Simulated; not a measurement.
# CaPb: convergence with n extra bands

Input of the first run (n extra bands 1); the others differ in this setting and in those tied to it:

input.yaml

```yaml
crystal:
  lattice:
    - [3.5666355947, 0.0, 0.0]
    - [0.0, 3.5666355947, 0.0]
    - [0.0, 0.0, 4.62751189]
  atoms:
    - { symbol: Pb, position: [0.5, 0.5, 0.5] }
    - { symbol: Ca, position: [0.0, 0.0, 0.0] }
kpoints:
  mp_grid: { grid: [8, 8, 6] }
scf:
  occupations: { method: fermi_dirac, width: 0.05 }
  n_extra_bands: 1
hamiltonian:
  xc: pbe
  pseudopotentials: { kind: all_electron, lapw: { basis_error: 0.001 } }
output:
  forces: true
  stress: true
  eigenvalues: true
```

Potentials or basis: all-electron LAPW, scalar-relativistic.

Command:

```bash
$ dft run input.yaml --threads 1 --pin off --max-ram 3072MiB --backend cpu --events-out ev --progress --plain --runs-dir out
```

The cell comes from a database or a generator and needn't be the stable form of this composition.

Hardware: 1 thread of Arm Neoverse V1 (shared host).

| n extra bands | energy less the tightest run, at zero smearing (meV/atom) | SCF cycles | CPU time (s) | peak memory (GiB) |
| --- | --- | --- | --- | --- |
| 1 | 0.01 | 11 | 15 | 0.34 |
| 2 | 0.01 | 11 | 15 | 0.34 |
| 4 | 0.01 | 11 | 15 | 0.35 |
| 8 | 0.01 | 11 | 17 | 0.36 |
| 16 | 0.00 | 11 | 21 | 0.37 |
| 32 | 0.00 | 11 | 30 | 0.43 |

Against the tightest run, the energy stays within 1 meV/atom from 1 on. The tightest run that finished is the yardstick and may itself not be fully converged.

The run has no spin-orbit coupling, so splittings on Pb are missing.
